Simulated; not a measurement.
# Zr3O: Se on a O site

Aim: put Se on a O site into a supercell of Zr3O, relax it, and see where its spin, its levels and any extra charge sit.

The COD entry's cell or inner coordinates are ideal or old and differ from later refinements, so a difference from it is no clean test against experiment.

Method: DFT PBE, scalar-relativistic, plane waves, PAW.

**1. Starting point**

The structure is hexagonal, space group P6_322 (No. 182). The conventional cell has a = 5.617 Å, b = 5.617 Å, c = 5.185 Å, α = 90.00°, β = 90.00°, γ = 120.00°. Zr (site symmetry 2) has 2 O at 2.28 Å as nearest neighbours. Around O (site symmetry 32) lie 6 Zr at 2.28 Å.

Structure file:

```cif
data_structure
_symmetry_space_group_name_H-M 'P6_322'
_symmetry_Int_Tables_number 182
_cell_length_a 5.6172
_cell_length_b 5.6172
_cell_length_c 5.1850
_cell_angle_alpha 90.000
_cell_angle_beta 90.000
_cell_angle_gamma 120.000
_cell_volume 141.68
loop_
_atom_site_label
_atom_site_type_symbol
_atom_site_symmetry_multiplicity
_atom_site_Wyckoff_symbol
_atom_site_fract_x
_atom_site_fract_y
_atom_site_fract_z
_atom_site_occupancy
Zr1 Zr 6 g 0.33330 0.00000 0.00000 1
O1 O 2 c 0.33333 0.66667 0.25000 1
```

The runs take a perfect supercell of 64 atoms; the defect goes to fractional position (0.167, 0.333, 0.125).

**2. The perfect supercell**

File input.yaml:

```yaml
crystal:
  lattice:
    - [11.2344, 0.0, 0.0]
    - [-5.6172, 9.729276, 0.0]
    - [0.0, 0.0, 10.37]
  atoms:
    - { symbol: Zr, position: [0.16665, 0.0, 0.0] }
    - { symbol: Zr, position: [0.16665, 0.0, 0.5] }
    - { symbol: Zr, position: [0.16665, 0.5, 0.0] }
    - { symbol: Zr, position: [0.16665, 0.5, 0.5] }
    - { symbol: Zr, position: [0.66665, 0.0, 0.0] }
    - { symbol: Zr, position: [0.66665, 0.0, 0.5] }
    - { symbol: Zr, position: [0.66665, 0.5, 0.0] }
    - { symbol: Zr, position: [0.66665, 0.5, 0.5] }
    - { symbol: Zr, position: [0.16665, 0.16665, 0.25] }
    - { symbol: Zr, position: [0.16665, 0.16665, 0.75] }
    - { symbol: Zr, position: [0.16665, 0.66665, 0.25] }
    - { symbol: Zr, position: [0.16665, 0.66665, 0.75] }
    - { symbol: Zr, position: [0.66665, 0.16665, 0.25] }
    - { symbol: Zr, position: [0.66665, 0.16665, 0.75] }
    - { symbol: Zr, position: [0.66665, 0.66665, 0.25] }
    - { symbol: Zr, position: [0.66665, 0.66665, 0.75] }
    - { symbol: Zr, position: [0.0, 0.16665, 0.0] }
    - { symbol: Zr, position: [0.0, 0.16665, 0.5] }
    - { symbol: Zr, position: [0.0, 0.66665, 0.0] }
    - { symbol: Zr, position: [0.0, 0.66665, 0.5] }
    - { symbol: Zr, position: [0.5, 0.16665, 0.0] }
    - { symbol: Zr, position: [0.5, 0.16665, 0.5] }
    - { symbol: Zr, position: [0.5, 0.66665, 0.0] }
    - { symbol: Zr, position: [0.5, 0.66665, 0.5] }
    - { symbol: Zr, position: [0.33335, 0.0, 0.25] }
    - { symbol: Zr, position: [0.33335, 0.0, 0.75] }
    - { symbol: Zr, position: [0.33335, 0.5, 0.25] }
    - { symbol: Zr, position: [0.33335, 0.5, 0.75] }
    - { symbol: Zr, position: [0.83335, 0.0, 0.25] }
    - { symbol: Zr, position: [0.83335, 0.0, 0.75] }
    - { symbol: Zr, position: [0.83335, 0.5, 0.25] }
    - { symbol: Zr, position: [0.83335, 0.5, 0.75] }
    - { symbol: Zr, position: [0.33335, 0.33335, 0.0] }
    - { symbol: Zr, position: [0.33335, 0.33335, 0.5] }
    - { symbol: Zr, position: [0.33335, 0.83335, 0.0] }
    - { symbol: Zr, position: [0.33335, 0.83335, 0.5] }
    - { symbol: Zr, position: [0.83335, 0.33335, 0.0] }
    - { symbol: Zr, position: [0.83335, 0.33335, 0.5] }
    - { symbol: Zr, position: [0.83335, 0.83335, 0.0] }
    - { symbol: Zr, position: [0.83335, 0.83335, 0.5] }
    - { symbol: Zr, position: [0.0, 0.33335, 0.25] }
    - { symbol: Zr, position: [0.0, 0.33335, 0.75] }
    - { symbol: Zr, position: [0.0, 0.83335, 0.25] }
    - { symbol: Zr, position: [0.0, 0.83335, 0.75] }
    - { symbol: Zr, position: [0.5, 0.33335, 0.25] }
    - { symbol: Zr, position: [0.5, 0.33335, 0.75] }
    - { symbol: Zr, position: [0.5, 0.83335, 0.25] }
    - { symbol: Zr, position: [0.5, 0.83335, 0.75] }
    - { symbol: O, position: [0.166667, 0.333333, 0.125] }
    - { symbol: O, position: [0.166667, 0.333333, 0.625] }
    - { symbol: O, position: [0.166667, 0.833333, 0.125] }
    - { symbol: O, position: [0.166667, 0.833333, 0.625] }
    - { symbol: O, position: [0.666667, 0.333333, 0.125] }
    - { symbol: O, position: [0.666667, 0.333333, 0.625] }
    - { symbol: O, position: [0.666667, 0.833333, 0.125] }
    - { symbol: O, position: [0.666667, 0.833333, 0.625] }
    - { symbol: O, position: [0.333333, 0.166667, 0.375] }
    - { symbol: O, position: [0.333333, 0.166667, 0.875] }
    - { symbol: O, position: [0.333333, 0.666667, 0.375] }
    - { symbol: O, position: [0.333333, 0.666667, 0.875] }
    - { symbol: O, position: [0.833333, 0.166667, 0.375] }
    - { symbol: O, position: [0.833333, 0.166667, 0.875] }
    - { symbol: O, position: [0.833333, 0.666667, 0.375] }
    - { symbol: O, position: [0.833333, 0.666667, 0.875] }
basis:
  ecutwfc: 420
  fft_grid_basis: typed
kpoints:
  mp_grid: { grid: [3, 3, 1] }
hamiltonian:
  xc: pbe
  pseudopotentials: { kind: paw }
scf:
  occupations: { method: gaussian, width: 0.05 }
output:
  forces: true
  stress: false
  eigenvalues: true
  bader: false
  write_density: true
  volumetric_format: npy
```

The run is started by

```bash
$ dft run input.yaml --threads 8 --pin off --max-ram 16384MiB --backend cpu --events-out ev --progress --plain --runs-dir out
```

Output (excerpt; [...] marks lines left out):

```text
Warning: the atoms were moved onto the symmetric positions of the space group found under crystal.symmetry.tolerance 1.0e-5 (fractional; no operation is sought that the atoms, as they stand in a round, miss by more than twice it, and no atom is moved by as much as it), and the run uses [...]
Warning: RAYON_NUM_THREADS=8 ignored (pool sized by the plan → 8); use --threads N
[...]
Pseudopotentials: kind: paw
Pseudopotential: Zr, paw, valence charge 12, recommended cutoff 420 eV (normal), Zr.paw
Pseudopotential: O, paw, valence charge 6, recommended cutoff 420 eV (normal), O.paw
Functional definition: PBE
[...]
Crystal: 64 atoms, lattice volume = 1133.468 Å³
Basis set: ecut = 420 eV, 22217 PW (Γ), exchange–correlation on 160×160×144 points (8 copies of the dense FFT grid, shifted against one another)
[...]
SCF iter   1: F=—  HF=-209951.097897 eV  |F-HF|=—  |Δ(HF+E_count)|=         —  Δρ=7.33e-3  dr2=8.36e-1  ethr=1.77e-3  ⟨swp⟩=6.3  Hψ=5044  notcnv=0
[...]
SCF iter   7: F=-209950.934145 eV  HF=-209950.934145 eV  |F-HF|=2.85e-9  |Δ(HF+E_count)|=   1.90e-8  Δρ=1.21e-6  dr2=1.12e-8  ethr=1.49e-11  ⟨swp⟩=9.0  Hψ=4124  notcnv=0
[...]
SCF converged after 7 iterations
Free energy (F): -209950.934145 eV
[...]
E sigma→0 (E₀):  -209950.913159 eV
Entropy (-TS):   -0.041971 eV (-0.656 meV/atom)
Fermi energy:    14.884990 eV
[...]
--- Forces (eV/Å), atoms counted from 1 ---
  atom   1  Zr     0.59866815    -0.00000000     0.00000000
  atom   2  Zr     0.59866815    -0.00000000     0.00000000
  atom   3  Zr     0.59866815    -0.00000000     0.00000000
  atom   4  Zr     0.59866815    -0.00000000     0.00000000
  atom   5  Zr     0.59866815    -0.00000000    -0.00000000
  atom   6  Zr     0.59866815     0.00000000    -0.00000000
  atom   7  Zr     0.59866815     0.00000000     0.00000000
  atom   8  Zr     0.59866815     0.00000000    -0.00000000
[...]
--- Band table (eV) ---
[...]
```

Run time: 22 s. Hardware: 8 threads of AMD EPYC 7R13 (Zen 3), shared host; peak memory 5.5 GiB.

**3. Relaxing the defect cell**

Atoms within 3.2 Å of the site are nudged at random by about 0.03 Å and given small starting moments, so that symmetry and spin can break.

Changes to input.yaml since step 2:

```diff
@@ -8,3 +8,3 @@
     - { symbol: Zr, position: [0.16665, 0.0, 0.5] }
-    - { symbol: Zr, position: [0.16665, 0.5, 0.0] }
+    - { symbol: Zr, position: [0.1637346507, 0.4984016226, 0.0004204049], spin: 0.5 }
     - { symbol: Zr, position: [0.16665, 0.5, 0.5] }
@@ -14,3 +14,3 @@
     - { symbol: Zr, position: [0.66665, 0.5, 0.5] }
-    - { symbol: Zr, position: [0.16665, 0.16665, 0.25] }
+    - { symbol: Zr, position: [0.1678093749, 0.1719089189, 0.2518596266], spin: 0.5 }
     - { symbol: Zr, position: [0.16665, 0.16665, 0.75] }
@@ -22,3 +22,3 @@
     - { symbol: Zr, position: [0.66665, 0.66665, 0.75] }
-    - { symbol: Zr, position: [0.0, 0.16665, 0.0] }
+    - { symbol: Zr, position: [-0.0029654248, 0.1660861211, -0.0025960839], spin: 0.5 }
     - { symbol: Zr, position: [0.0, 0.16665, 0.5] }
@@ -32,3 +32,3 @@
     - { symbol: Zr, position: [0.33335, 0.0, 0.75] }
-    - { symbol: Zr, position: [0.33335, 0.5, 0.25] }
+    - { symbol: Zr, position: [0.333540817, 0.4974225107, 0.2459347071], spin: 0.5 }
     - { symbol: Zr, position: [0.33335, 0.5, 0.75] }
@@ -38,3 +38,3 @@
     - { symbol: Zr, position: [0.83335, 0.5, 0.75] }
-    - { symbol: Zr, position: [0.33335, 0.33335, 0.0] }
+    - { symbol: Zr, position: [0.330618754, 0.3295624191, 0.001199246], spin: 0.5 }
     - { symbol: Zr, position: [0.33335, 0.33335, 0.5] }
@@ -46,3 +46,3 @@
     - { symbol: Zr, position: [0.83335, 0.83335, 0.5] }
-    - { symbol: Zr, position: [0.0, 0.33335, 0.25] }
+    - { symbol: Zr, position: [-0.0016232098, 0.3369610041, 0.2508473699], spin: 0.5 }
     - { symbol: Zr, position: [0.0, 0.33335, 0.75] }
@@ -54,3 +54,3 @@
     - { symbol: Zr, position: [0.5, 0.83335, 0.75] }
-    - { symbol: O, position: [0.166667, 0.333333, 0.125] }
+    - { symbol: Se, position: [0.1689321854, 0.3341375062, 0.1248703717], spin: 0.5 }
     - { symbol: O, position: [0.166667, 0.333333, 0.625] }
@@ -70,2 +70,4 @@
     - { symbol: O, position: [0.833333, 0.666667, 0.875] }
+magnetization:
+  spin_polarized: true
 basis:
@@ -83,5 +85,10 @@
   stress: false
-  eigenvalues: true
+  eigenvalues: false
   bader: false
-  write_density: true
+  write_density: false
   volumetric_format: npy
+  populations: true
+relax:
+  adjacent_minimum: "off"
+  max_steps: 30
+  f_tol: 0.05
```

The run is started by

```bash
$ dft run input.yaml --threads 8 --pin off --max-ram 16384MiB --backend cpu --events-out ev --progress --plain --runs-dir out
```

Output:

```text
settings of this run that can trade accuracy for cost: output.eigenvalues: false. Do not mix this run's numbers with those of runs without the same settings; the input reference describes each key
Warning: RAYON_NUM_THREADS=8 ignored (pool sized by the plan → 8); use --threads N
Engine: dft, x86_64-unknown-linux-gnu
[... 2 set-up lines as earlier in the session ...]
Pseudopotential: Se, paw, valence charge 16, recommended cutoff 420 eV (normal), Se.paw
[... 2 set-up lines as earlier in the session ...]
  parameter kappa = 0.804
  parameter beta = 0.06672455060314922
  exchange = pbe_x(kappa = kappa, mu = beta*pi^2/3)
  correlation = pbe_c(beta = beta)
Crystal: 64 atoms, lattice volume = 1133.468 Å³
Basis set: ecut = 420 eV, 22217 PW (Γ), exchange–correlation on 160×160×144 points (8 copies of the dense FFT grid, shifted against one another)
Bands: 412, of which v1, the nominal top of the filled ones, is band 341 counted from 1 (340 counted from 0)
Symmetry: 1 space group operations
Space group: P1 (ITA 1), of the structure as read, at distance tolerance 1.0e-4 Å
Magnetic group: BNS 1.1 (UNI 1), of the structure as read, at distance tolerance 1.0e-4 Å
k-points: 5 of 9 (time reversal used)
Non-local potential: Zr, projectors of the file, l = 0: 3, l = 1: 2, l = 2: 2, l = 3: 2
Non-local potential: Se, projectors of the file, l = 0: 2, l = 1: 2, l = 2: 3, l = 3: 1
Non-local potential: O, projectors of the file, l = 0: 2, l = 1: 2, l = 2: 1
PAW form: soft (Blöchl's): semilocal exchange-correlation on the pseudo side does not see the compensation charge
PAW one-centre angular grid: Zr, 590 points (default); XC on 64 Gauss nodes
PAW one-centre angular grid: Se, 590 points (default); XC on 64 Gauss nodes
PAW one-centre angular grid: O, 110 points (default); XC on 64 Gauss nodes
Initial density: superposition of atomic densities (chi_scale 0.1, normalization cell, long waves kept (reshape's long-wave potential 0.05 eV rms))
Starting moments: Σ|m| = 3.5 μB on 7 of 64 sites
Initial wavefunctions: pseudopotential atomic-orbital guess
Functional: x = pbe(κ = 0.804, μ = 0.2195149727645171), c = pbe(β = 0.06672455060314922)
SCF iter   1: F=—  HF=-214907.417285 eV  |F-HF|=—  |Δ(HF+E_count)|=         —  Δρ=7.51e-2 (↑7.51e-2 ↓7.51e-2)  dr2=3.64e2  dr2_m=1.35e-1  M=1.073 μB ∫|m|=1.736 μB  β_m=0.30  ethr=3.10e-3  ⟨swp⟩=6.8  Hψ=16654  notcnv=0  defer=44
Mixer restart at iter 1: flushing history
preconditioner: auto → Kerker (q_TF=auto, 2.507 Å⁻¹)  [metal: Δε(μ)=0.003 eV  Ē_g=5.358 eV  σ=0.050 eV  W_gap=0.04  n_scr=302 (ndim 8)  ℏωp=18.7 eV  f_vac=0.000  D(μ)=36.76/eV (n_scr^D=276)]
spin=Collinear: Kerker preconditioning applied to the charge; magnetization (m = ρ↑ − ρ↓) channel mixes plain (no charge-response kernel on spin).
SCF iter   2: F=—  HF=-214857.727811 eV  |F-HF|=—  |Δ(HF+E_count)|=    4.97e1  Δρ=2.21e-2 (↑2.18e-2 ↓2.21e-2)  dr2=6.06e1  dr2_m=8.66e-2  M=0.535 μB ∫|m|=1.585 μB  β_m=0.36  ethr=3.10e-3  ⟨swp⟩=4.0  Hψ=7741  notcnv=0  defer=559
SCF iter   3: F=—  HF=-214851.415391 eV  |F-HF|=—  |Δ(HF+E_count)|=    6.31e0  Δρ=1.28e-2 (↑1.25e-2 ↓1.28e-2)  dr2=2.19e1  dr2_m=3.73e-2  M=0.341 μB ∫|m|=1.239 μB  β_m=0.68  ethr=3.10e-3  ⟨swp⟩=2.0  Hψ=6159  notcnv=0  defer=604
SCF iter   4: F=—  HF=-214846.355221 eV  |F-HF|=—  |Δ(HF+E_count)|=    5.06e0  Δρ=3.27e-3 (↑3.27e-3 ↓3.20e-3)  dr2=5.16e-1  dr2_m=1.39e-3  M=-0.027 μB ∫|m|=0.255 μB  β_m=0.80  ethr=3.10e-3  ⟨swp⟩=2.1  Hψ=6147  notcnv=0  defer=598
SCF iter   5: F=—  HF=-214846.646050 eV  |F-HF|=—  |Δ(HF+E_count)|=   2.91e-1  Δρ=1.20e-3 (↑1.20e-3 ↓1.12e-3)  dr2=1.08e-1  dr2_m=1.54e-4  M=0.010 μB ∫|m|=0.185 μB  β_m=0.90  ethr=7.57e-5  ⟨swp⟩=2.1  Hψ=8272  notcnv=0  defer=593
SCF iter   6: F=—  HF=-214846.640773 eV  |F-HF|=—  |Δ(HF+E_count)|=         —  Δρ=1.02e-3 (↑1.01e-3 ↓1.02e-3)  dr2=4.17e-2  dr2_m=3.27e-5  M=-0.001 μB ∫|m|=0.073 μB  β_m=0.90  ethr=1.58e-5  ⟨swp⟩=2.0  Hψ=5558  notcnv=0  defer=593
[... 147 lines left out ...]
    - { symbol: Zr, position: [-0.01163656822754891, 0.3388898697737192, 0.26646866002591557] }
    - { symbol: Zr, position: [-0.0014416657571265368, 0.3290986520278901, 0.7481790516710536] }
    - { symbol: Zr, position: [0.0008708889360659611, 0.827624502322483, 0.24979659279389815] }
    - { symbol: Zr, position: [-0.0008324246309330818, 0.8310624464216602, 0.7502732905527814] }
    - { symbol: Zr, position: [0.49714678879929936, 0.3254562798728293, 0.25086551236322774] }
    - { symbol: Zr, position: [0.5017966164950993, 0.32801285091462123, 0.7459864304262732] }
    - { symbol: Zr, position: [0.5024714604425287, 0.8326327306288765, 0.2511447933891097] }
    - { symbol: Zr, position: [0.5002692679237812, 0.8312774226364246, 0.7482891105913487] }
    - { symbol: Se, position: [0.16646279587125706, 0.3334750613348662, 0.12501654254368053] }
    - { symbol: O, position: [0.1665607698626812, 0.33333294540147324, 0.624960311632532] }
    - { symbol: O, position: [0.16694550208272818, 0.8335330018456031, 0.12499309586326507] }
    - { symbol: O, position: [0.16478789504590657, 0.8324616484175598, 0.6249201466305564] }
    - { symbol: O, position: [0.6663696125279692, 0.33300859253146836, 0.12492994091750749] }
    - { symbol: O, position: [0.6674343584763882, 0.3351537231425884, 0.6250017989952062] }
    - { symbol: O, position: [0.6664100761430345, 0.8335163019964574, 0.12495950403819982] }
    - { symbol: O, position: [0.6674727740345672, 0.8324547932129761, 0.6249607321677652] }
    - { symbol: O, position: [0.3358453600432709, 0.16426066652348464, 0.37936461315186465] }
    - { symbol: O, position: [0.33559695786085564, 0.1640677706680303, 0.8705708772681758] }
    - { symbol: O, position: [0.33569906912024816, 0.6716515987919017, 0.3793773588020726] }
    - { symbol: O, position: [0.3358096833572208, 0.6716845359443585, 0.8705272393947224] }
    - { symbol: O, position: [0.8281686606940797, 0.16410106401862173, 0.37942481581398574] }
    - { symbol: O, position: [0.8281936570245548, 0.16422836446604575, 0.8705724831881398] }
    - { symbol: O, position: [0.833260714613566, 0.6666984217932161, 0.37569363207762624] }
    - { symbol: O, position: [0.8332571059516309, 0.6667053702617558, 0.8742067077634039] }
--- Löwdin populations: 64 sites ---
  site symbol       q [e]    m [muB]
     0     Zr     11.7188    -0.0000
     1     Zr     11.7420     0.0000
     2     Zr     11.8461     0.0000
     3     Zr     11.7419    -0.0000
     4     Zr     11.7329    -0.0000
     5     Zr     11.7337    -0.0000
     6     Zr     11.7324     0.0000
     7     Zr     11.7251    -0.0000
     8     Zr     11.8455     0.0000
     9     Zr     11.7421    -0.0000
    10     Zr     11.7184    -0.0000
    11     Zr     11.7419     0.0000
    12     Zr     11.7330    -0.0000
    13     Zr     11.7337    -0.0000
    14     Zr     11.7326     0.0000
    15     Zr     11.7252    -0.0000
    16     Zr     11.8455     0.0000
    17     Zr     11.7420     0.0000
    18     Zr     11.7326     0.0000
    19     Zr     11.7250    -0.0000
    20     Zr     11.7330    -0.0000
    21     Zr     11.7338    -0.0000
    22     Zr     11.7186    -0.0000
    23     Zr     11.7419     0.0000
    24     Zr     11.7328    -0.0000
    25     Zr     11.7338    -0.0000
    26     Zr     11.8458     0.0000
    27     Zr     11.7420    -0.0000
    28     Zr     11.7187    -0.0000
    29     Zr     11.7419     0.0000
    30     Zr     11.7327     0.0000
    31     Zr     11.7250    -0.0000
    32     Zr     11.8455     0.0000
    33     Zr     11.7423    -0.0000
    34     Zr     11.7330    -0.0000
    35     Zr     11.7337    -0.0000
    36     Zr     11.7185    -0.0000
    37     Zr     11.7419     0.0000
    38     Zr     11.7326     0.0000
    39     Zr     11.7252    -0.0000
    40     Zr     11.8464     0.0000
    41     Zr     11.7421     0.0000
    42     Zr     11.7324     0.0000
    43     Zr     11.7251    -0.0000
    44     Zr     11.7189    -0.0000
    45     Zr     11.7419     0.0000
    46     Zr     11.7330    -0.0000
    47     Zr     11.7338    -0.0000
    48     Se     15.8079     0.0000
    49      O      6.5486    -0.0000
    50      O      6.5380    -0.0000
    51      O      6.5298     0.0000
    52      O      6.5380    -0.0000
    53      O      6.5298     0.0000
    54      O      6.5379    -0.0000
    55      O      6.5297     0.0000
    56      O      6.5326    -0.0000
    57      O      6.5326    -0.0000
    58      O      6.5327     0.0000
    59      O      6.5326    -0.0000
    60      O      6.5327    -0.0000
    61      O      6.5327    -0.0000
    62      O      6.5417    -0.0000
    63      O      6.5416    -0.0000
  spilling = 0.006341 (of n_electrons = 682.000000)
settings of this run that can trade accuracy for cost: output.eigenvalues: false. Do not mix this run's numbers with those of runs without the same settings; the input reference describes each key
```

It took 8.3 min on 8 threads of AMD EPYC 7R13 (Zen 3), shared host; peak memory 10 GiB.

```csv
step,energy from step 1 (eV),largest force component (eV/Å)
1,0.000,5.186
2,-3.724,0.788
3,-4.144,0.216
4,-4.163,0.027
5,-4.163,0.027
```

(Continued in part 2 of 3.)
